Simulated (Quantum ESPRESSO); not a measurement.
# CoH (P1) in Quantum ESPRESSO: reference runs

Aim: a first look at CoH with PBE, on the cell as given.

Everything below comes from runs of Quantum ESPRESSO 7.5. Logs are shortened: lines on timing, memory, paths and dates and some standing lists are left out, and cuts for length are marked.

## Step 1: The structure

The typed cell holds 4 atoms: a = 2.577 Å, b = 2.598 Å, c = 4.435 Å, α = 73.66°, β = 74.06°, γ = 61.13°.

The cell comes from a database or a generator and needn't be the stable form of this composition.

## Step 2: Single point, PBE, collinear spin, ferromagnetic start

The input, pw.in:

```
&CONTROL
  calculation = 'scf'
  prefix = 'pwscf'
  outdir = './tmp'
  pseudo_dir = './pseudo'
  tprnfor = .true.
  tstress = .true.
  disk_io = 'low'
/
&SYSTEM
  ibrav = 0
  nat = 4
  ntyp = 2
  ecutwfc = 60
  ecutrho = 480
  nbnd = 29
  occupations = 'smearing'
  smearing = 'fd'
  degauss = 0.00367493
  nspin = 2
  starting_magnetization(1) = 0.1176
  starting_magnetization(2) = 0
/
&ELECTRONS
  conv_thr = 8d-10
  electron_maxstep = 120
  mixing_beta = 0.3
/
ATOMIC_SPECIES
Co    58.9332 Co_pbe_v1.2.uspp.F.UPF
H      1.0080 H.pbe-rrkjus_psl.1.0.0.UPF
CELL_PARAMETERS angstrom
   0.0054816800   -1.8407738300   -1.8037406300
  -1.8557591100    0.0199049200   -1.8181638700
   1.8085498400    1.8368342800   -3.6090234000
ATOMIC_POSITIONS crystal
Co     0.5180583800    0.5168047400    0.4870306300
Co     0.0298896400    0.9890529100    0.9937850300
H      0.7174314700    0.7613432400    0.7638144400
H      0.2346205100    0.2327991100    0.2553698900
K_POINTS automatic
12 12 6 0 0 0
```

The input, pp_density.in:

```
&INPUTPP
  prefix = 'pwscf'
  outdir = './tmp'
  filplot = 'density.dat'
  plot_num = 0
/
&PLOT
  nfile = 1
  filepp(1) = 'density.dat'
  iflag = 3
  output_format = 6
  fileout = 'density.cube'
/
```

The input, pp_potential.in:

```
&INPUTPP
  prefix = 'pwscf'
  outdir = './tmp'
  filplot = 'potential.dat'
  plot_num = 11
/
&PLOT
  nfile = 1
  filepp(1) = 'potential.dat'
  iflag = 3
  output_format = 6
  fileout = 'potential.cube'
/
```

The input, pp_spin.in:

```
&INPUTPP
  prefix = 'pwscf'
  outdir = './tmp'
  filplot = 'spin.dat'
  plot_num = 6
/
&PLOT
  nfile = 1
  filepp(1) = 'spin.dat'
  iflag = 3
  output_format = 6
  fileout = 'spin.cube'
/
```

Potentials or basis: SSSP 1.3 efficiency PBE.

The run is started by

```sh
OMP_NUM_THREADS=1 pw.x -in pw.in > pw.out
OMP_NUM_THREADS=1 pp.x -in pp_density.in > pp_density.out
OMP_NUM_THREADS=1 pp.x -in pp_potential.in > pp_potential.out
OMP_NUM_THREADS=1 pp.x -in pp_spin.in > pp_spin.out
```

pw.out:

```text
This program is part of the open-source Quantum ESPRESSO suite
     for quantum simulation of materials; please cite
[... 6 lines left out ...]
     --------------------
     sticks:   dense  smooth     PW     G-vecs:    dense   smooth      PW
     Sum         795     403    131                29459    10375    1991

     Using Slab Decomposition

     bravais-lattice index     =            0
     lattice parameter (alat)  =       4.8702  a.u.
     unit-cell volume          =     166.0950 (a.u.)^3
     number of atoms/cell      =            4
     number of atomic types    =            2
     number of electrons       =        36.00
     number of Kohn-Sham states=           29
     kinetic-energy cutoff     =      60.0000  Ry
     charge density cutoff     =     480.0000  Ry
     scf convergence threshold =      8.0E-10
     mixing beta               =       0.3000
     number of iterations used =            8  plain     mixing
     Exchange-correlation= PBE
                           (   1   4   3   4   0   0   0)

     celldm(1)=   4.870202  celldm(2)=   0.000000  celldm(3)=   0.000000
     celldm(4)=   0.000000  celldm(5)=   0.000000  celldm(6)=   0.000000

     crystal axes: (cart. coord. in units of alat)
               a(1) = (   0.002127  -0.714253  -0.699884 )
               a(2) = (  -0.720068   0.007723  -0.705480 )
               a(3) = (   0.701750   0.712725  -1.400366 )

     reciprocal axes: (cart. coord. in units 2 pi/alat)
               b(1) = (  0.342174 -1.045604 -0.360697 )
               b(2) = ( -1.042552  0.339509 -0.349648 )
               b(3) = (  0.354206  0.351540 -0.357681 )

     PseudoPot. # 1 for Co read from file:
     Co_pbe_v1.2.uspp.F.UPF
     Pseudo is Ultrasoft + core correction, Zval = 17.0
     Generated by new atomic code, or converted to UPF format
     Using radial grid of  863 points,  6 beta functions with:
                l(1) =   0
                l(2) =   0
                l(3) =   1
                l(4) =   1
                l(5) =   2
                l(6) =   2
     Q(r) pseudized with  8 coefficients,  rinner =    1.200   1.200   1.200
                                                       1.200   1.200

     PseudoPot. # 2 for H  read from file:
     H.pbe-rrkjus_psl.1.0.0.UPF
     Pseudo is Ultrasoft, Zval =  1.0
     Generated using "atomic" code by A. Dal Corso  v.5.1
     Using radial grid of  929 points,  2 beta functions with:
                l(1) =   0
                l(2) =   0
     Q(r) pseudized with 0 coefficients

     atomic species   valence    mass     pseudopotential
     Co               17.00    58.93320     Co( 1.00)
     H                 1.00     1.00800     H ( 1.00)

     Starting magnetic structure
     atomic species   magnetization
     Co              0.118
     H               0.000

     No symmetry found

   Cartesian axes

     site n.     atom                  positions (alat units)
         1        Co     tau(   1) = (  -0.0292589  -0.0189146  -1.4091976  )
         2        Co     tau(   2) = (  -0.0147332   0.6945854  -2.1103397  )
         3        H      tau(   3) = (  -0.0106862   0.0378418  -2.1088514  )
         4        H      tau(   4) = (   0.0120737   0.0162280  -0.6860537  )

     number of k points=   436  Fermi-Dirac smearing, width (Ry)=  0.0037

     Number of k-points >= 100: set verbosity='high' to print them.

     Dense  grid:    29459 G-vectors     FFT dimensions: (  36,  36,  60)

     Smooth grid:    10375 G-vectors     FFT dimensions: (  25,  25,  45)

     Check: negative core charge=   -0.000024
     Generating pointlists ...
     new r_m :   0.2709 (alat units)  1.3194 (a.u.) for type    1
     new r_m :   0.2709 (alat units)  1.3194 (a.u.) for type    2

     Initial potential from superposition of free atoms

     starting charge      34.0000, renormalised to      36.0000
     Starting wfcs are   28 randomized atomic wfcs +    1 random wfcs

     Self-consistent Calculation

     iteration #  1     ecut=    60.00 Ry     beta= 0.30
     Davidson diagonalization with overlap
     ethr =  1.00E-02,  avg # of iterations =  4.3

     total energy              =    -595.46334159 Ry
     estimated scf accuracy    <      15.51484650 Ry

     total magnetization       =     2.49 Bohr mag/cell
     absolute magnetization    =     2.59 Bohr mag/cell

     iteration #  2     ecut=    60.00 Ry     beta= 0.30
     Davidson diagonalization with overlap
     ethr =  1.00E-02,  avg # of iterations =  2.2

     total energy              =    -599.06536206 Ry
     estimated scf accuracy    <       1.42846355 Ry

     total magnetization       =     2.34 Bohr mag/cell
     absolute magnetization    =     2.54 Bohr mag/cell

     iteration #  3     ecut=    60.00 Ry     beta= 0.30
     Davidson diagonalization with overlap
     ethr =  3.97E-03,  avg # of iterations =  1.2

     total energy              =    -599.28174936 Ry
     estimated scf accuracy    <       0.12413914 Ry

     total magnetization       =     2.65 Bohr mag/cell
     absolute magnetization    =     2.88 Bohr mag/cell

     iteration #  4     ecut=    60.00 Ry     beta= 0.30
     Davidson diagonalization with overlap
     ethr =  3.45E-04,  avg # of iterations =  1.4

     total energy              =    -599.29191877 Ry
     estimated scf accuracy    <       0.06835229 Ry

     total magnetization       =     2.65 Bohr mag/cell
     absolute magnetization    =     2.88 Bohr mag/cell

     iteration #  5     ecut=    60.00 Ry     beta= 0.30
     Davidson diagonalization with overlap
     ethr =  1.90E-04,  avg # of iterations =  1.2

     total energy              =    -599.29537379 Ry
     estimated scf accuracy    <       0.00169992 Ry

     total magnetization       =     2.56 Bohr mag/cell
     absolute magnetization    =     2.82 Bohr mag/cell

     iteration #  6     ecut=    60.00 Ry     beta= 0.30
     Davidson diagonalization with overlap
     ethr =  4.72E-06,  avg # of iterations =  2.8

     total energy              =    -599.29581689 Ry
     estimated scf accuracy    <       0.00062016 Ry

     total magnetization       =     2.49 Bohr mag/cell
     absolute magnetization    =     2.77 Bohr mag/cell

     iteration #  7     ecut=    60.00 Ry     beta= 0.30
     Davidson diagonalization with overlap
     ethr =  1.72E-06,  avg # of iterations =  1.2

     total energy              =    -599.29599244 Ry
     estimated scf accuracy    <       0.00024911 Ry

     total magnetization       =     2.46 Bohr mag/cell
     absolute magnetization    =     2.75 Bohr mag/cell

     iteration #  8     ecut=    60.00 Ry     beta= 0.30
     Davidson diagonalization with overlap
     ethr =  6.92E-07,  avg # of iterations =  1.0

     total energy              =    -599.29606265 Ry
     estimated scf accuracy    <       0.00003298 Ry

     total magnetization       =     2.42 Bohr mag/cell
     absolute magnetization    =     2.71 Bohr mag/cell

     iteration #  9     ecut=    60.00 Ry     beta= 0.30
     Davidson diagonalization with overlap
     ethr =  9.16E-08,  avg # of iterations =  1.0

     total energy              =    -599.29607026 Ry
     estimated scf accuracy    <       0.00000598 Ry

     total magnetization       =     2.41 Bohr mag/cell
     absolute magnetization    =     2.70 Bohr mag/cell

     iteration # 10     ecut=    60.00 Ry     beta= 0.30
     Davidson diagonalization with overlap
     ethr =  1.66E-08,  avg # of iterations =  1.4

     total energy              =    -599.29607264 Ry
     estimated scf accuracy    <       0.00000081 Ry

     total magnetization       =     2.41 Bohr mag/cell
     absolute magnetization    =     2.69 Bohr mag/cell

     iteration # 11     ecut=    60.00 Ry     beta= 0.30
     Davidson diagonalization with overlap
     ethr =  2.25E-09,  avg # of iterations =  1.5

     total energy              =    -599.29607299 Ry
     estimated scf accuracy    <       0.00000011 Ry

     total magnetization       =     2.41 Bohr mag/cell
     absolute magnetization    =     2.69 Bohr mag/cell

     iteration # 12     ecut=    60.00 Ry     beta= 0.30
     Davidson diagonalization with overlap
     ethr =  3.14E-10,  avg # of iterations =  2.0

     total energy              =    -599.29607305 Ry
     estimated scf accuracy    <       0.00000003 Ry

     total magnetization       =     2.40 Bohr mag/cell
     absolute magnetization    =     2.68 Bohr mag/cell

     iteration # 13     ecut=    60.00 Ry     beta= 0.30
     Davidson diagonalization with overlap
     ethr =  7.75E-11,  avg # of iterations =  2.0

     total energy              =    -599.29607307 Ry
     estimated scf accuracy    <          8.2E-09 Ry

     total magnetization       =     2.40 Bohr mag/cell
     absolute magnetization    =     2.68 Bohr mag/cell

     iteration # 14     ecut=    60.00 Ry     beta= 0.30
     Davidson diagonalization with overlap
     ethr =  2.29E-11,  avg # of iterations =  1.0

     total energy              =    -599.29607307 Ry
     estimated scf accuracy    <          1.5E-09 Ry

     total magnetization       =     2.40 Bohr mag/cell
     absolute magnetization    =     2.68 Bohr mag/cell

     iteration # 15     ecut=    60.00 Ry     beta= 0.30
     Davidson diagonalization with overlap
     ethr =  4.20E-12,  avg # of iterations =  1.0

     total energy              =    -599.29607308 Ry
     estimated scf accuracy    <          4.1E-09 Ry

     total magnetization       =     2.40 Bohr mag/cell
     absolute magnetization    =     2.68 Bohr mag/cell

     iteration # 16     ecut=    60.00 Ry     beta= 0.30
     Davidson diagonalization with overlap
     ethr =  4.20E-12,  avg # of iterations =  1.0

     Magnetic moment per site  (integrated on atomic sphere of radius R)
     atom   1 (R=0.271)  charge= 13.4653  magn=  1.1857
     atom   2 (R=0.271)  charge= 13.4678  magn=  1.1335
     atom   3 (R=0.271)  charge=  0.9900  magn= -0.0195
     atom   4 (R=0.271)  charge=  1.0049  magn= -0.0199

     End of self-consistent calculation

     Number of k-points >= 100: set verbosity='high' to print the bands.

     the Fermi energy is    17.9759 ev

!    total energy              =    -599.29607308 Ry
     estimated scf accuracy    <          3.9E-10 Ry
     smearing contrib. (-TS)   =      -0.00137588 Ry
     internal energy E=F+TS    =    -599.29469720 Ry

     The total energy is F=E-TS. E is the sum of the following terms:
     one-electron contribution =    -321.30980891 Ry
     hartree contribution      =     183.46944093 Ry
     xc contribution           =     -67.00776202 Ry
     ewald contribution        =    -394.44656720 Ry

     total magnetization       =     2.40 Bohr mag/cell
     absolute magnetization    =     2.68 Bohr mag/cell

     convergence has been achieved in  16 iterations

     Forces acting on atoms (cartesian axes, Ry/au):

     atom    1 type  1   force =     0.01576678    0.00953922   -0.00165296
     atom    2 type  1   force =    -0.00882039    0.01002481    0.00671069
     atom    3 type  2   force =    -0.00100346   -0.01328017    0.00031634
     atom    4 type  2   force =    -0.00594293   -0.00628386   -0.00537406

     Total force =     0.029100     Total SCF correction =     0.000025

     Computing stress (Cartesian axis) and pressure

          total   stress  (Ry/bohr**3)                   (kbar)     P=       83.59
   0.00041302   0.00013867  -0.00010986           60.76       20.40      -16.16
   0.00013867   0.00057614   0.00003527           20.40       84.75        5.19
  -0.00010986   0.00003527   0.00071563          -16.16        5.19      105.27

=------------------------------------------------------------------------------=
   JOB DONE.
=------------------------------------------------------------------------------=
```

Wall time 5.7 min (1 thread of Intel Xeon 6975P-C (Granite Rapids), shared host); peak memory 0.64 GiB.

Results:

| Item | Value |
| --- | --- |
| Free energy | -8153.8385 eV |
| Pressure | 8.4 GPa |
| Largest force | 0.476 eV/Å |
| Band gap on the k mesh | none (metal or under the smearing width) |
| Net moment | 2.40 μB per cell |
| Absolute moment | 2.68 μB per cell |
| Site moments | Co +1.19, +1.13; H -0.02 μB |
| Valence electrons inside the program's atomic spheres | Co 13.47; H 0.99, 1.00 |

Forces in eV/Å, atoms in the order of the input:
```
Co   0.405  0.245 -0.042
Co  -0.227  0.258  0.173
H   -0.026 -0.341  0.008
H   -0.153 -0.162 -0.138
```

Stress tensor (GPa, compression positive):
```
 6.08  2.04 -1.62
 2.04  8.48  0.52
-1.62  0.52 10.53
```
